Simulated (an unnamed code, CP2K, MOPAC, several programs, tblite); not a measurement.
Energy against volume for a 10-atom cell of Cs2S3 started from a crystallographic database, at fixed shape and fractional coordinates, computed by several methods (PBE and r2SCAN, where shown, with plane waves in the unnamed code); the cell shown is that of r2SCAN. With free coordinates or axes held, a curve is too stiff, and on another method's shape its minimum isn't the method's own volume. It is orthorhombic, Cmc2_1 (No. 36); conventional cell a = 7.727 Å, b = 11.129 Å, c = 8.174 Å, 35.15 Å³ an atom. Cs has 8 S at 3.42–4.01 Å; Cs has 7 S at 3.48–3.67 Å; S has 2 S at 2.09 Å and 3 Cs at 3.42–4.01 Å; S has 1 S at 2.09 Å and 6 Cs at 3.52–3.67 Å. Spin-unpolarised throughout; all numbers are computed. Energies count from each curve's lowest point; fits are third-order Birch-Murnaghan.

```
Cs S
1.0
     3.86343   -5.56470    0.00000
     3.86343    5.56470    0.00000
     0.00000    0.00000    8.17423
Cs S
4 6
Direct
  0.89527 0.10473 0.96601
  0.10473 0.89527 0.46601
  0.42521 0.57479 0.69467
  0.57479 0.42521 0.19467
  0.20183 0.79817 0.99301
  0.79817 0.20183 0.49301
  0.37985 0.05682 0.85291
  0.62015 0.94318 0.35291
  0.94318 0.62015 0.85291
  0.05682 0.37985 0.35291
```

PBE, on the shape of its own relaxed cell:

| V (Å³/atom) | E (meV/atom) |
| --- | --- |
| 34.639 | 10.75 |
| 35.745 | 2.57 |
| 36.850 | 0.00 |
| 37.956 | 2.18 |
| 39.061 | 8.40 |

V₀ = 36.86 Å³ an atom and B₀ = 23 GPa.

GFN2-xTB (tblite), on the shape of the cell shown, as a cluster of 40 atoms at the zone centre:
```
V (Å³/atom)  E (meV/atom)
     30.930          0.00
     33.038          2.49
     35.147         21.43
     37.256         23.44
     39.365         48.06
```
The lowest point is an end point, so the minimum isn't bracketed.

**Question.** PM7 (MOPAC), on the shape of the cell shown, as a cluster of 40 atoms at the zone centre, gives

| V (Å³/atom) | E (meV/atom) |
| --- | --- |
| 30.930 | 106.47 |
| 33.038 | 30.04 |
| 35.147 | 0.00 |
| 37.256 | 5.99 |
| 39.365 | 38.08 |

What equilibrium volume and bulk modulus follow?

**Answer.** V₀ = 35.80 Å³ an atom and B₀ = 41 GPa.

**Question.** light PBE (260 eV, its own mesh), on the shape of the cell shown, gives

| V (Å³/atom) | E (meV/atom) |
| --- | --- |
| 32.335 | 36.70 |
| 33.741 | 13.62 |
| 35.147 | 2.41 |
| 36.553 | 0.00 |
| 37.959 | 5.18 |
| 39.365 | 17.29 |

What equilibrium volume and bulk modulus follow?

**Answer.** V₀ = 36.23 Å³ an atom and B₀ = 24 GPa.

PBE/DZVP (CP2K), on the shape of the cell shown:
```tsv
V (Å³/atom)	E (meV/atom)
30.930	73.92
33.038	21.55
35.147	0.00
37.256	0.59
39.365	17.14
```
V₀ = 36.11 Å³ an atom and B₀ = 25 GPa.

Wall times, where recorded: PBE single point in the unnamed code (11 runs, 10 atoms), 1.3 to 14 s each on 2 threads. They ran on Arm Neoverse V2. Each time covers all that its run computed. The hosts were shared, and the unnamed code was a development build.
